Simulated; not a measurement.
# MoPd (P-6m2): further runs

Runs on MoPd. Level: PBEsol. Tasks: single point.

Everything below comes from runs of the program. Logs are shortened: lines on timing, memory, paths and dates and some standing lists are left out, and cuts for length are marked.

## (1) Starting point

It takes space group P-6m2 (No. 187, hexagonal). The conventional cell has a = 2.794 Å, b = 2.794 Å, c = 4.566 Å, α = 90.00°, β = 90.00°, γ = 120.00°. Around Pd (site symmetry -6m2) lie 6 Pd at 2.79 Å and 6 Mo at 2.80 Å. Mo (site symmetry -6m2) has 6 Mo at 2.79 Å and 6 Pd at 2.80 Å as nearest neighbours.

The cell comes from a database or a generator and needn't be the stable form of this composition.

## (2) Single point, PBEsol, 14.51 Å³/atom (volume scaled by 0.94)

The input, input.yaml:

```yaml
crystal:
  lattice:
    - [2.7368617858, 0.0, 0.0]
    - [-1.3684308929, 2.3701918332, 0.0]
    - [0.0, 0.0, 4.4731535988]
  atoms:
    - { symbol: Pd, position: [0.3333333333, 0.6666666667, 0.0] }
    - { symbol: Mo, position: [0.6666666667, 0.3333333333, 0.5] }
kpoints:
  mp_grid: { grid: [11, 11, 6] }
scf:
  occupations: { method: fermi_dirac, width: 0.05 }
hamiltonian:
  xc: pbesol
  pseudopotentials: { kind: all_electron, lapw: { basis_error: 0.0005 } }
output:
  forces: true
  stress: true
  eigenvalues: true
```

Potentials or basis: all-electron LAPW, scalar-relativistic.

The run is started by

```sh
$ dft run input.yaml --threads 1 --pin off --max-ram 3072MiB --backend cpu --events-out ev --progress --plain --runs-dir out
```

What it wrote:

```text
Warning: RAYON_NUM_THREADS=1 ignored (pool sized by the plan → 1); use --threads N
LAPW: plane waves up to 8.718 Å⁻¹, error target 5.0e-4 eV per atom; small_component_spin mean_spin; Mo in spheres of 1.368 Å, 30 of its electrons in bands, Dirac shells []; Pd in spheres of 1.368 Å, 28 of its electrons in bands, Dirac shells [] (how accurate: hamiltonian.pseudopotentials.lapw.basis_error, Limitations)
Engine: dft, aarch64-unknown-linux-gnu
Pseudopotentials: kind: all_electron
Pseudopotential: Pd, LAPW, valence charge 28, lapw/all_electron/scalar/gaussian/Pd, Koelling and Harmon's equation, gaussian nucleus
Pseudopotential: Mo, LAPW, valence charge 30, lapw/all_electron/scalar/gaussian/Mo, Koelling and Harmon's equation, gaussian nucleus
Functional definition: PBEsol
  exchange = pbesol_x
  correlation = pbesol_c
Crystal: 2 atoms, lattice volume = 29.017 Å³
Basis set: ecut = 289.5815206839755 eV, 313 PW (Γ), exchange–correlation at level 2
Bands: 35, of which v1, the nominal top of the filled ones, is band 29 counted from 1 (28 counted from 0)
Symmetry: 12 space group operations
Space group: P-6m2 (ITA 187), of the structure as read, at distance tolerance 3.1e-5 Å
k-points: 64 of 726 (time reversal used)
Non-local potential: Pd, projectors of the file, none
Non-local potential: Mo, projectors of the file, none
Initial density: superposition of atomic densities (chi_scale 0.1, normalization cell, long waves kept (reshape's long-wave potential 0.00 eV rms))
Initial wavefunctions: plane waves of lowest kinetic energy (no species holds an atomic orbital)
Functional: x = pbesol(κ = 0.804, μ = 0.12345679012345678), c = pbesol(β = 0.046)
iter 1 solved again at ethr=3.40e-2 eV; its pass at ethr=1.00e-1 eV (dr2=1.97e1 eV) is discarded
SCF iter   1: F=—  HF=-247364.445339 eV  |F-HF|=—  |Δ(HF+E_count)|=         —  Δρ=1.44e-1  dr2=1.97e1  ethr=3.40e-2  ⟨swp⟩=2.0  Hψ=13043  notcnv=0
preconditioner: auto → Kerker (q_TF=auto, 3.062 Å⁻¹)  [metal: Δε(μ)=0.056 eV  Ē_g=8.730 eV  σ=0.050 eV  W_gap=0.27  n_scr=22 (ndim 8)  ℏωp=27.6 eV  f_vac=0.000  D(μ)=1.59/eV (n_scr^D=22)]
SCF iter   2: F=—  HF=-247368.760231 eV  |F-HF|=—  |Δ(HF+E_count)|=    4.31e0  Δρ=1.14e-1  dr2=9.99e0  ethr=3.40e-2  ⟨swp⟩=2.4  Hψ=6131  notcnv=0
SCF iter   3: F=—  HF=-247360.646191 eV  |F-HF|=—  |Δ(HF+E_count)|=    8.11e0  Δρ=4.81e-2  dr2=1.27e0  ethr=1.72e-2  ⟨swp⟩=2.0  Hψ=6080  notcnv=0
SCF iter   4: F=—  HF=-247360.384379 eV  |F-HF|=—  |Δ(HF+E_count)|=   2.62e-1  Δρ=6.28e-2  dr2=4.05e0  ethr=2.20e-3  ⟨swp⟩=2.8  Hψ=6593  notcnv=0
SCF iter   5: F=—  HF=-247360.042262 eV  |F-HF|=—  |Δ(HF+E_count)|=   3.42e-1  Δρ=3.91e-2  dr2=1.54e0  ethr=2.20e-3  ⟨swp⟩=2.0  Hψ=6082  notcnv=0
SCF iter   6: F=—  HF=-247359.868644 eV  |F-HF|=—  |Δ(HF+E_count)|=         —  Δρ=2.18e-2  dr2=4.78e-1  ethr=2.20e-3  ⟨swp⟩=2.0  Hψ=5921  notcnv=0
the basis was enlarged: its passes take 558.8 KiB over the memory plan, 1 of 1 planned eigensolver slots
iter 7 solved again at ethr=5.63e-5 eV; its pass at ethr=8.23e-4 eV (dr2=3.26e-2 eV) is discarded
SCF iter   7: F=—  HF=-247359.790981 eV  |F-HF|=—  |Δ(HF+E_count)|=   7.77e-2  Δρ=5.64e-3  dr2=3.26e-2  ethr=5.63e-5  ⟨swp⟩=2.0  Hψ=11323  notcnv=0
SCF iter   8: F=—  HF=-247359.785843 eV  |F-HF|=—  |Δ(HF+E_count)|=   5.14e-3  Δρ=1.66e-3  dr2=2.29e-3  ethr=5.63e-5  ⟨swp⟩=2.0  Hψ=6568  notcnv=0
SCF iter   9: F=—  HF=-247359.785536 eV  |F-HF|=—  |Δ(HF+E_count)|=   3.08e-4  Δρ=6.33e-4  dr2=2.42e-4  ethr=3.95e-6  ⟨swp⟩=2.0  Hψ=6564  notcnv=0
SCF iter  10: F=—  HF=-247359.785499 eV  |F-HF|=—  |Δ(HF+E_count)|=   3.61e-5  Δρ=1.10e-4  dr2=3.88e-6  ethr=4.18e-7  ⟨swp⟩=2.0  Hψ=6564  notcnv=0
SCF iter  11: F=—  HF=-247359.785500 eV  |F-HF|=—  |Δ(HF+E_count)|=   8.49e-7  Δρ=1.41e-4  dr2=1.79e-5  ethr=6.69e-9  ⟨swp⟩=2.0  Hψ=6564  notcnv=0
SCF iter  12: F=—  HF=-247359.785497 eV  |F-HF|=—  |Δ(HF+E_count)|=   3.19e-6  Δρ=3.95e-5  dr2=1.34e-6  ethr=6.69e-9  ⟨swp⟩=2.0  Hψ=6564  notcnv=0
SCF iter  13: F=—  HF=-247359.785497 eV  |F-HF|=—  |Δ(HF+E_count)|=   2.03e-7  Δρ=1.41e-5  dr2=1.55e-7  ethr=2.32e-9  ⟨swp⟩=2.0  Hψ=6564  notcnv=0
SCF iter  14: F=-247359.785497 eV  HF=-247359.785497 eV  |F-HF|=6.40e-10  |Δ(HF+E_count)|=   2.48e-8  Δρ=2.23e-6  dr2=1.48e-9  ethr=2.68e-10  ⟨swp⟩=2.0  Hψ=6564  notcnv=0
SCF 1 converged in 14 iterations: F = -247359.785497 eV  dr2 = 1.48e-9
SCF converged after 14 iterations
Free energy (F): -247359.785497 eV
Harris-Foulkes:  -247359.785497 eV  (|F-HF|=6.40e-10)
Internal energy: -247359.775456 eV  (E = F + TS)
E sigma→0 (E₀):  -247359.780476 eV
Entropy (-TS):   -0.010041 eV (-5.020 meV/atom)
Fermi energy:    23.925839 eV
--- Per-component energies (eV) ---
  E_band       = -7154.359371
  E_kinetic    = 257326.383326
  E_xc         = -7168.052826
  E_electrostatic = -497518.105955  (all electrons and nuclei)
  E_smearing   = -0.010041  (= −TS)
  E_closure    = 0.000000  (closes the sum)
  E_atoms      = -247343.600601  (free atoms, spherical and without spin; not in F)
  Σ components = -247359.785497   (vs F -247359.785497, Δ=0.00e0)
  Basis errors (estimates in eV, not in F): energy 8.9e-5 per atom: plane waves 7.0e-5 (3.5e-5 summed), levels above the bands 6.5e-97, relativity 2.0e-8, radial functions 1.9e-5, core shells 1.5e-7; eigenvalues (radial functions only) 4.7e-7; not estimated: angular momenta, meshes, grids; target (lapw.basis_error) 5.0e-4; muffin-tin radii Mo 1.368 Å, Pd 1.368 Å
--- Forces (eV/Å), atoms counted from 1 ---
  atom   1  Pd     0.00000000     0.00000000     0.00000000
  atom   2  Mo     0.00000000    -0.00000000     0.00000000
  max |Σ_I F_I| component: 6.71e-17 eV/Å
--- Stress (GPa, compression-positive) ---
        4.186866       0.000000       0.000000
        0.000000       4.186866       0.000000
        0.000000       0.000000       4.059855
  P = ⅓ Tr σ = 4.1445 GPa (41.445 kbar)
--- Band table (eV; the first three rows and the last of 64) ---
  k-point 0: bands = ["-351.5328", "-351.5014", "-351.5014", "-301.5332", "-301.4901", "-301.4901", "-301.3838", "-301.3838", "-193.6878", "-193.6878", "-193.6794", "-193.6558", "-193.6558", "-61.0982", "-37.0605", "-27.0242", "-26.5770", "-26.5770", "-11.2557", "-10.3741", "-10.3741", "16.0645", "17.8866", "20.4463", "20.4463", "21.2618", "21.5535", "21.5535", "23.2589", "23.2589", "24.6393", "26.3374", "26.3374", "33.2614", "37.8382"]
  k-point 1: bands = ["-351.5328", "-351.5014", "-351.5014", "-301.5332", "-301.4901", "-301.4901", "-301.3838", "-301.3838", "-193.6878", "-193.6878", "-193.6794", "-193.6558", "-193.6558", "-61.0982", "-37.0611", "-27.0216", "-26.5770", "-26.5770", "-11.2642", "-10.3742", "-10.3742", "16.3434", "17.9674", "20.4115", "20.4115", "21.1013", "21.4974", "21.4974", "23.3951", "23.3951", "23.8472", "26.3433", "26.3433", "34.3085", "37.5601"]
  k-point 2: bands = ["-351.5328", "-351.5014", "-351.5014", "-301.5332", "-301.4901", "-301.4901", "-301.3838", "-301.3838", "-193.6878", "-193.6878", "-193.6794", "-193.6558", "-193.6558", "-61.0982", "-37.0624", "-27.0163", "-26.5770", "-26.5770", "-11.2812", "-10.3745", "-10.3745", "17.0514", "18.1711", "20.3572", "20.3572", "20.6268", "21.3723", "21.3723", "22.4731", "23.6920", "23.6920", "26.3237", "26.3237", "36.2398", "37.4219"]
  k-point 63: bands = ["-351.5328", "-351.5014", "-351.5014", "-301.5332", "-301.4901", "-301.4901", "-301.3838", "-301.3838", "-193.6878", "-193.6878", "-193.6794", "-193.6558", "-193.6558", "-61.0544", "-36.8154", "-26.9701", "-26.8439", "-26.7787", "-11.4350", "-11.1774", "-11.0317", "18.8819", "19.0515", "19.5842", "19.7218", "20.4845", "22.0838", "22.7799", "23.6113", "24.2338", "26.2221", "29.9466", "32.7198", "33.3329", "34.8451"]
```

It took 49 s on 1 thread of Arm Neoverse V2, shared host; peak memory 0.39 GiB.

What came out:

- Free energy: -247359.7855 eV
- Pressure: 4.1 GPa
- Band gap on the k mesh: none (metal or under the smearing width)

## (3) Single point, PBEsol, 14.82 Å³/atom (volume scaled by 0.96)

Edit input.yaml of step 2 so:

```diff
@@ -2,5 +2,5 @@
   lattice:
-    - [2.7368617858, 0.0, 0.0]
-    - [-1.3684308929, 2.3701918332, 0.0]
-    - [0.0, 0.0, 4.4731535988]
+    - [2.7561360954, 0.0, 0.0]
+    - [-1.3780680477, 2.3868838749, 0.0]
+    - [0.0, 0.0, 4.5046557184]
   atoms:
```

Potentials or basis: all-electron LAPW, scalar-relativistic.

The run is started by

```sh
$ dft run input.yaml --threads 1 --pin off --max-ram 3072MiB --backend cpu --events-out ev --progress --plain --runs-dir out
```

Wall time 50 s (1 thread of Arm Neoverse V2, shared host); peak memory 0.39 GiB.

The run converged. Its results:

```
Free energy            : -247359.7907 eV
Pressure               : -1.3 GPa
Band gap on the k mesh : none (metal or under the smearing width)
```

## (4) Single point, PBEsol, 15.13 Å³/atom (volume scaled by 0.98)

Edit input.yaml of step 3 so:

```diff
@@ -2,5 +2,5 @@
   lattice:
-    - [2.7561360954, 0.0, 0.0]
-    - [-1.3780680477, 2.3868838749, 0.0]
-    - [0.0, 0.0, 4.5046557184]
+    - [2.7751445312, 0.0, 0.0]
+    - [-1.3875722656, 2.4033456632, 0.0]
+    - [0.0, 0.0, 4.5357232913]
   atoms:
```

The run is started by

```sh
$ dft run input.yaml --threads 1 --pin off --max-ram 3072MiB --backend cpu --events-out ev --progress --plain --runs-dir out
```

Wall time 50 s (1 thread of Arm Neoverse V2, shared host); peak memory 0.39 GiB.

Results (log left out):

```yaml
Free_energy: -247359.7761 eV
Pressure: -6.2 GPa
Band_gap_on_the_k_mesh: none (metal or under the smearing width)
```

## (5) Single point, PBEsol, 15.43 Å³/atom

Edit input.yaml of step 4 so:

```diff
@@ -2,5 +2,5 @@
   lattice:
-    - [2.7751445312, 0.0, 0.0]
-    - [-1.3875722656, 2.4033456632, 0.0]
-    - [0.0, 0.0, 4.5357232913]
+    - [2.7938960766, 0.0, 0.0]
+    - [-1.3969480383, 2.4195849779, 0.0]
+    - [0.0, 0.0, 4.566371]
   atoms:
```

The run is started by

```sh
$ dft run input.yaml --threads 1 --pin off --max-ram 3072MiB --backend cpu --events-out ev --progress --plain --runs-dir out
```

It took 50 s on 1 thread of Arm Neoverse V2, shared host; peak memory 0.39 GiB.

It converged, with:

| Item | Value |
| --- | --- |
| Free energy | -247359.7438 eV |
| Pressure | -10.5 GPa |
| Band gap on the k mesh | none (metal or under the smearing width) |

## (6) Single point, PBEsol, 15.74 Å³/atom (volume scaled by 1.02)

Edit input.yaml of step 5 so:

```diff
@@ -2,5 +2,5 @@
   lattice:
-    - [2.7938960766, 0.0, 0.0]
-    - [-1.3969480383, 2.4195849779, 0.0]
-    - [0.0, 0.0, 4.566371]
+    - [2.8123992389, 0.0, 0.0]
+    - [-1.4061996194, 2.4356091865, 0.0]
+    - [0.0, 0.0, 4.5966127489]
   atoms:
```

Potentials or basis: all-electron LAPW, scalar-relativistic.

The run is started by

```sh
$ dft run input.yaml --threads 1 --pin off --max-ram 3072MiB --backend cpu --events-out ev --progress --plain --runs-dir out
```

Wall time 49 s (1 thread of Arm Neoverse V2, shared host); peak memory 0.39 GiB.

The run converged. Its results:

```yaml
Free_energy: -247359.6960 eV
Pressure: -14.3 GPa
Band_gap_on_the_k_mesh: none (metal or under the smearing width)
```

## (7) Single point, PBEsol, 16.05 Å³/atom (volume scaled by 1.04)

Edit input.yaml of step 6 so:

```diff
@@ -2,5 +2,5 @@
   lattice:
-    - [2.8123992389, 0.0, 0.0]
-    - [-1.4061996194, 2.4356091865, 0.0]
-    - [0.0, 0.0, 4.5966127489]
+    - [2.8306620833, 0.0, 0.0]
+    - [-1.4153310417, 2.4514252737, 0.0]
+    - [0.0, 0.0, 4.62646172]
   atoms:
```

The run is started by

```sh
$ dft run input.yaml --threads 1 --pin off --max-ram 3072MiB --backend cpu --events-out ev --progress --plain --runs-dir out
```

It took 52 s on 1 thread of Arm Neoverse V2, shared host; peak memory 0.39 GiB.

It converged, with:

```
Free energy            : -247359.6344 eV
Pressure               : -17.6 GPa
Band gap on the k mesh : none (metal or under the smearing width)
```

## (8) Single point, PBEsol, 16.36 Å³/atom (volume scaled by 1.06)

Edit input.yaml of step 7 so:

```diff
@@ -2,5 +2,5 @@
   lattice:
-    - [2.8306620833, 0.0, 0.0]
-    - [-1.4153310417, 2.4514252737, 0.0]
-    - [0.0, 0.0, 4.62646172]
+    - [2.8486922642, 0.0, 0.0]
+    - [-1.4243461321, 2.4670398684, 0.0]
+    - [0.0, 0.0, 4.6559304235]
   atoms:
```

The run is started by

```sh
$ dft run input.yaml --threads 1 --pin off --max-ram 3072MiB --backend cpu --events-out ev --progress --plain --runs-dir out
```

Wall time 52 s (1 thread of Arm Neoverse V2, shared host); peak memory 0.39 GiB.

Results (log left out):

```
Free energy            : -247359.5606 eV
Pressure               : -20.6 GPa
Band gap on the k mesh : none (metal or under the smearing width)
```
